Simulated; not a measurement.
**CH4AlBOS: reading failed and doubtful runs**

Aim: try 3 inputs for CH4AlBOS as typed, read how each ends, and find what has to change.

The runs use an electronic-structure code, Gaussian basis; the settings change from run to run.

### 1 The geometry

The structure was relaxed beforehand with PBE0-D4 in a triple-zeta def2 set.

9 atoms, charge 0, spin multiplicity 1.

Atoms are counted from 1 here; the program's logs count them from 0.

Bond lengths: B1–C2 1.550 Å, B1–H6 1.191 Å, B1–H7 1.191 Å, C2–O3 1.268 Å, C2–S4 1.705 Å, O3–Al5 1.885 Å, S4–Al5 2.395 Å, Al5–H8 1.580 Å, Al5–H9 1.580 Å. Angles: C2–B1–H6 118.9°, C2–B1–H7 118.9°, H6–B1–H7 122.1°, B1–C2–O3 128.2°, B1–C2–S4 112.7°, O3–C2–S4 119.1°, C2–O3–Al5 98.2°, C2–S4–Al5 69.9°, O3–Al5–S4 72.8°, O3–Al5–H8 111.4°, O3–Al5–H9 111.4°, S4–Al5–H8 112.2°, S4–Al5–H9 112.2°, H8–Al5–H9 125.1°.

Coordinates:

```xyz
9

B    -0.9250    0.6903    1.6630
C    -0.2282    0.1412    0.3915
O    -0.5634   -0.8554   -0.3180
S     1.1518    1.0430   -0.0447
Al    0.8190   -0.7520   -1.5953
H    -1.7528    1.5386    1.5448
H    -0.5643    0.3029    2.7300
H     0.2781   -0.2428   -2.9896
H     1.8733   -1.9120   -1.3989
```

### 2 Input 1

Input file in.yaml:

```yaml
crystal:
  periodic: [false, false, false]
  atoms:
    - {symbol: B, position_ang: [-0.924973, 0.690334, 1.662976]}
    - {symbol: C, position_ang: [-0.228234, 0.141154, 0.391539]}
    - {symbol: O, position_ang: [-0.563360, -0.855353, -0.317960]}
    - {symbol: S, position_ang: [1.151808, 1.043017, -0.044725]}
    - {symbol: Al, position_ang: [0.818973, -0.751962, -1.595307]}
    - {symbol: H, position_ang: [-1.752829, 1.538561, 1.544829]}
    - {symbol: H, position_ang: [-0.564310, 0.302885, 2.730004]}
    - {symbol: H, position_ang: [0.278132, -0.242838, -2.989605]}
    - {symbol: H, position_ang: [1.873294, -1.911998, -1.398950]}
basis:
  gaussian: {orbitals: aug-cc-pVDZ, final_grid: {core_spheres: 1, valence_spheres: 1, degree: 3}}
magnetization: {spin_polarized: true, initial_magnetization: 0}
hamiltonian: {xc: {name: wB97M-V}}
```

Command:

```console
$ dft run in.yaml --threads 2 --pin off --events-out ev --progress --plain --max-ram 4352MiB
```

Standard output:

```text
Functional definition: wB97M-V
  name "wB97M-V"
  cite "Mardirossian & Head-Gordon, J. Chem. Phys. 144, 214110 (2016) doi:10.1063/1.4952647"
  cite "Becke, J. Chem. Phys. 107, 8554 (1997) doi:10.1063/1.475007"
  cite "Vydrov & Van Voorhis, J. Chem. Phys. 133, 244103 (2010) doi:10.1063/1.3521275"
  # Of w^i u^j: cxij and so on, Table III.
  parameter omega = 0.3/bohr
  parameter cx = 0.15
  parameter cx01 = 1.007
  parameter cx10 = 0.259
  parameter css00 = 0.443
  parameter css04 = -1.437
  parameter css10 = -4.535
  parameter css20 = -3.390
  parameter css43 = 4.278
  parameter cos00 = 1.000
  parameter cos10 = 1.358
  parameter cos20 = 2.924
  parameter cos21 = -8.812
  parameter cos60 = -1.390
  parameter cos61 = 9.142
  parameter b = 6.0
  parameter c = 0.01
  gx(w, u) = 1 - cx + cx01*u + cx10*w
  gss(w, u) = css00 + css04*u^4 + css10*w + css20*w^2 + css43*w^4*u^3
  gos(w, u) = cos00 + cos10*w + (cos20 + cos21*u)*w^2 + (cos60 + cos61*u)*w^6
  exchange = spin_sum(e_x_unif_sr(omega)*gx(b97_w, b97_u_x)) + cx*exact_x_sr(omega) + exact_x_lr(omega)
  correlation = spin_sum(e_c_pw_mod_same_spin*gss(b97_w, b97_u_same))
      + integral(e_c_pw_mod_opposite_spin*gos(b97_w_opposite, b97_u_opposite)) + vv10(b, c)
1520 factors; their error is unknown
652 factors; integrals over basis functions are off by at most 7.1e-6 eV
mean field evaluation 1: about -21252.7798 eV, gradient 2.9e1 eV
mean field evaluation 2: about -21250.8764 eV, gradient 3.9e1 eV
mean field evaluation 4: about -21256.2912 eV, gradient 1.4e0 eV
mean field evaluation 8: about -21235.4843 eV, gradient 9.2e0 eV
mean field evaluation 16: about -21236.1482 eV, gradient 2.1e-3 eV
mean field -21236.14818420 eV, -780.4140513910 hartree, gradient 6.1e-5 eV, S^2 0.000000; 0 other end points of the search recorded, 0 dependent functions left out
reference -21236.14850446 eV, -780.4140631604 hartree; 26, 26 occupied and 133, 133 virtual orbitals, 1520 factors
Total energy: -21236.14850446 eV, -780.4140631604 hartree
```

Run time: 12 s. Hardware: 2 threads of Intel Xeon 6975P-C, shared host; peak memory 0.73 GiB.

Diagnosis: The run converged, but a converged run isn't a right one. The integration grid is far too coarse. Its energy carries the error of the grid. Fix: drop final_grid and take the default grid.

### 3 Input 2

Input file in.yaml:

```yaml
crystal:
  periodic: [false, false, false]
  atoms:
    - {symbol: B, position_ang: [-1.747946, 1.304543, 3.142570]}
    - {symbol: C, position_ang: [-0.431300, 0.266743, 0.739902]}
    - {symbol: O, position_ang: [-1.064596, -1.616384, -0.600858]}
    - {symbol: S, position_ang: [2.176602, 1.971018, -0.084518]}
    - {symbol: Al, position_ang: [1.547636, -1.421002, -3.014694]}
    - {symbol: H, position_ang: [-3.312369, 2.907461, 2.919305]}
    - {symbol: H, position_ang: [-1.066392, 0.572371, 5.158963]}
    - {symbol: H, position_ang: [0.525593, -0.458898, -5.649538]}
    - {symbol: H, position_ang: [3.540013, -3.613154, -2.643634]}
basis:
  gaussian: {orbitals: "6-31G*"}
magnetization: {spin_polarized: true, initial_magnetization: 2}
hamiltonian: {xc: {name: CAM-B3LYP}}
scf: {lower_state_search: full}
output: {forces: true}
```

Launched as before.

Standard output:

```text
Functional definition: CAM-B3LYP
  name "CAM-B3LYP"
  cite "Yanai, Tew & Handy, Chem. Phys. Lett. 393, 51 (2004) doi:10.1016/j.cplett.2004.06.011"
  cite "Iikura, Tsuneda, Yanai & Hirao, J. Chem. Phys. 115, 3540 (2001) doi:10.1063/1.1383587"
  cite "Becke, Phys. Rev. A 38, 3098 (1988) doi:10.1103/PhysRevA.38.3098"
  cite "Lee, Yang & Parr, Phys. Rev. B 37, 785 (1988) doi:10.1103/PhysRevB.37.785"
  cite "Vosko, Wilk & Nusair, Can. J. Phys. 58, 1200 (1980) doi:10.1139/p80-159"
  parameter alpha = 0.19
  parameter beta = 0.46
  parameter omega = 0.33/bohr
  parameter ac = 0.81
  # Exact exchange under (alpha + beta erf(omega r))/r, Becke's under what is left of 1/r.
  exchange = (1 - alpha - beta)*b88_x + beta*b88_x_sr(omega) + alpha*exact_x + beta*exact_x_lr(omega)
  correlation = (1 - ac)*vwn5_c + ac*lyp_c
872 factors; integrals over basis functions are off by at most 4.0e-4 eV
295 factors; integrals over basis functions are off by at most 2.8e-5 eV
mean field evaluation 1: about -21182.0104 eV, gradient 6.8e1 eV
mean field evaluation 2: about -21182.0269 eV, gradient 6.8e1 eV
mean field evaluation 4: about -21113.6752 eV, gradient 9.3e1 eV
mean field evaluation 8: about -21220.7990 eV, gradient 1.1e1 eV
mean field evaluation 16: about -21226.1270 eV, gradient 5.1e-1 eV
mean field evaluation 32: about -21226.6484 eV, gradient 1.9e-2 eV
mean field evaluation 64: about -21216.4567 eV, gradient 3.2e1 eV
mean field evaluation 96: about -21226.3615 eV, gradient 2.9e-1 eV
mean field evaluation 128: about -21226.2521 eV, gradient 9.6e-1 eV
mean field evaluation 160: about -21217.9106 eV, gradient 1.5e1 eV
mean field evaluation 192: about -21226.6203 eV, gradient 3.0e-1 eV
mean field evaluation 224: about -21226.4784 eV, gradient 2.0e-2 eV
mean field evaluation 256: about -21226.5485 eV, gradient 1.0e-1 eV
mean field evaluation 288: about -21226.3417 eV, gradient 4.4e-3 eV
mean field evaluation 320: about -21216.3697 eV, gradient 1.2e1 eV
mean field evaluation 352: about -21226.2123 eV, gradient 3.3e-1 eV
mean field evaluation 384: about -21226.2233 eV, gradient 5.7e-2 eV
mean field evaluation 416: about -21225.0387 eV, gradient 7.0e0 eV
mean field evaluation 448: about -21226.5042 eV, gradient 4.0e0 eV
mean field evaluation 480: about -21226.4073 eV, gradient 2.4e0 eV
mean field evaluation 512: about -21226.5969 eV, gradient 2.0e-4 eV
mean field evaluation 544: about -21217.2059 eV, gradient 2.3e1 eV
mean field evaluation 576: about -21213.6031 eV, gradient 2.4e1 eV
mean field evaluation 608: about -21209.1901 eV, gradient 2.4e1 eV
mean field evaluation 640: about -21209.4470 eV, gradient 2.1e1 eV
mean field evaluation 672: about -21225.4148 eV, gradient 3.0e-1 eV
mean field evaluation 704: about -21225.6556 eV, gradient 5.6e-1 eV
mean field evaluation 736: about -21225.5083 eV, gradient 7.8e-1 eV
mean field evaluation 768: about -21225.5949 eV, gradient 4.6e-1 eV
mean field -21226.84276619 eV, -780.0720835868 hartree, gradient 4.4e-6 eV, S^2 5.073139; 28 other end points of the search recorded, 0 dependent functions left out
the calculation of the forces begins
reference -21226.84298025 eV, -780.0720914531 hartree; 27, 25 occupied and 64, 66 virtual orbitals, 872 factors
Total energy: -21226.84298025 eV, -780.0720914531 hartree
Atom 0 at    -1.747946     1.304543     3.142570 Å, force    -0.526064     0.509983     1.057829 eV/Å
Atom 1 at    -0.431300     0.266743     0.739902 Å, force     0.044884    -0.909941    -0.994989 eV/Å
Atom 2 at    -1.064596    -1.616384    -0.600858 Å, force     1.195719     1.560332     0.408572 eV/Å
Atom 3 at     2.176602     1.971018    -0.084518 Å, force    -0.709216    -0.702893    -0.030293 eV/Å
Atom 4 at     1.547636    -1.421002    -3.014694 Å, force    -0.617786     0.122375     0.860184 eV/Å
Atom 5 at    -3.312369     2.907461     2.919305 Å, force     1.184671    -1.214359     0.129744 eV/Å
Atom 6 at    -1.066392     0.572371     5.158963 Å, force    -0.490663     0.527586    -1.540867 eV/Å
Atom 7 at     0.525593    -0.458898    -5.649538 Å, force     0.040080    -0.039776     0.134850 eV/Å
Atom 8 at     3.540013    -3.613154    -2.643634 Å, force    -0.121626     0.146693    -0.025030 eV/Å
Dipole moment:     1.191830    -1.177131    -2.459362 e Å
```

Run time: 86 s. Hardware: 2 threads of Intel Xeon 6975P-C, shared host; peak memory 0.44 GiB.

Diagnosis: The run converged, but a converged run isn't a right one. The coordinates are in bohr but typed as ångström. The shortest distance is 2.25 Å (B1–H7), against 1.19 Å in the relaxed molecule. It also asks for charge 0 and multiplicity 3, another species or state than the molecule above. Its energy is no property of the relaxed molecule. To mend it, take the coordinates from the file in ångström, and set charge and spin to those of the species named.

### 4 Input 3

Input file in.yaml:

```yaml
crystal:
  periodic: [false, false, false]
  atoms:
    - {symbol: B, position_ang: [-0.589483, 0.505662, 1.179061]}
    - {symbol: C, position_ang: [-0.164821, 0.091495, 0.240933]}
    - {symbol: O, position_ang: [-0.360207, -0.496196, -0.199393]}
    - {symbol: S, position_ang: [0.674448, 0.609599, -0.045761]}
    - {symbol: Al, position_ang: [0.588246, -0.470668, -0.951554]}
    - {symbol: H, position_ang: [-1.053580, 1.084671, 1.068888]}
    - {symbol: H, position_ang: [-0.374448, 0.220851, 1.928493]}
    - {symbol: H, position_ang: [0.200125, -0.163877, -2.064220]}
    - {symbol: H, position_ang: [1.127064, -1.145435, -0.998726]}
basis:
  gaussian: {orbitals: def2-TZVPD, point_charges: [{charge: 2.00, position_ang: [5.442, -0.123, -0.944]}]}
magnetization: {spin_polarized: true, initial_magnetization: 2}
hamiltonian: {xc: {name: B3LYP5}}
scf: {lower_state_search: off}
```

Launched as before.

Standard output:

```text
Functional definition: B3LYP5
  name "B3LYP5"
  cite "Stephens, Devlin, Chabalowski & Frisch, J. Phys. Chem. 98, 11623 (1994) doi:10.1021/j100096a001"
  cite "Becke, Phys. Rev. A 38, 3098 (1988) doi:10.1103/PhysRevA.38.3098"
  cite "Lee, Yang & Parr, Phys. Rev. B 37, 785 (1988) doi:10.1103/PhysRevB.37.785"
  cite "Vosko, Wilk & Nusair, Can. J. Phys. 58, 1200 (1980) doi:10.1139/p80-159"
  parameter a0 = 0.2
  parameter ax = 0.72
  parameter ac = 0.81
  exchange = (1 - a0 - ax)*slater_x + ax*b88_x + a0*exact_x
  correlation = (1 - ac)*vwn5_c + ac*lyp_c
these checks for a lower state are left out or cut short: stability, starts, cluster_reference, orbital_swaps, neighbouring_geometries, increment
1303 factors; their error is unknown
mean field evaluation 1: about -21079.9338 eV, gradient 1.3e2 eV
mean field evaluation 2: about -20472.0361 eV, gradient 3.3e2 eV
mean field evaluation 4: about -21130.4514 eV, gradient 3.5e1 eV
mean field evaluation 8: about -21143.0184 eV, gradient 6.1e-1 eV
mean field evaluation 16: about -21143.0722 eV, gradient 5.0e-3 eV
a density is far from that of the atoms, so the factors are made again for it
1667 factors; integrals over basis functions are off by at most 8.6e-4 eV
mean field evaluation 32: about -21143.0716 eV, gradient 2.8e-6 eV
mean field -21143.07156542 eV, -776.9935487406 hartree, gradient 1.3e-6 eV, S^2 2.003472; 0 other end points of the search recorded, 0 dependent functions left out
reference -21143.07193480 eV, -776.9935623151 hartree; 27, 25 occupied and 212, 214 virtual orbitals, 1667 factors
Total energy: -21143.07193480 eV, -776.9935623151 hartree
Checks for a lower state left out: stability, starts, cluster_reference, orbital_swaps, neighbouring_geometries, increment
```

Run time: 11 s. Hardware: 2 threads of Intel Xeon 6975P-C, shared host; peak memory 0.8 GiB.

**Diagnosis.** It ended without an error, which proves nothing about the input. The geometry is squeezed well below its size. The shortest distance is 0.75 Å (B1–H6), against 1.19 Å in the relaxed molecule. It also asks for charge 0 and multiplicity 3, another species or state than the molecule above. Its coordinates are also moved off the relaxed structure. Its energy is no property of the relaxed molecule. Fix: use the relaxed coordinates, and remove the point charge, and set charge and spin to those of the species named.

### 5 Summary

| input | level | ended | cause | time |
| --- | --- | --- | --- | --- |
| 1 | wB97M-V/aug-cc-pVDZ | converged | the integration grid is far too coarse | 12 s |
| 2 | CAM-B3LYP/6-31G* | converged | the coordinates are in bohr but typed as ångström | 86 s |
| 3 | B3LYP5/def2-TZVPD | converged | the geometry is squeezed well below its size | 11 s |

**Reading.** 3 converged. The dangerous case is the input that converges on a wrong geometry, charge, spin, basis or grid: often only a look at the input shows it.
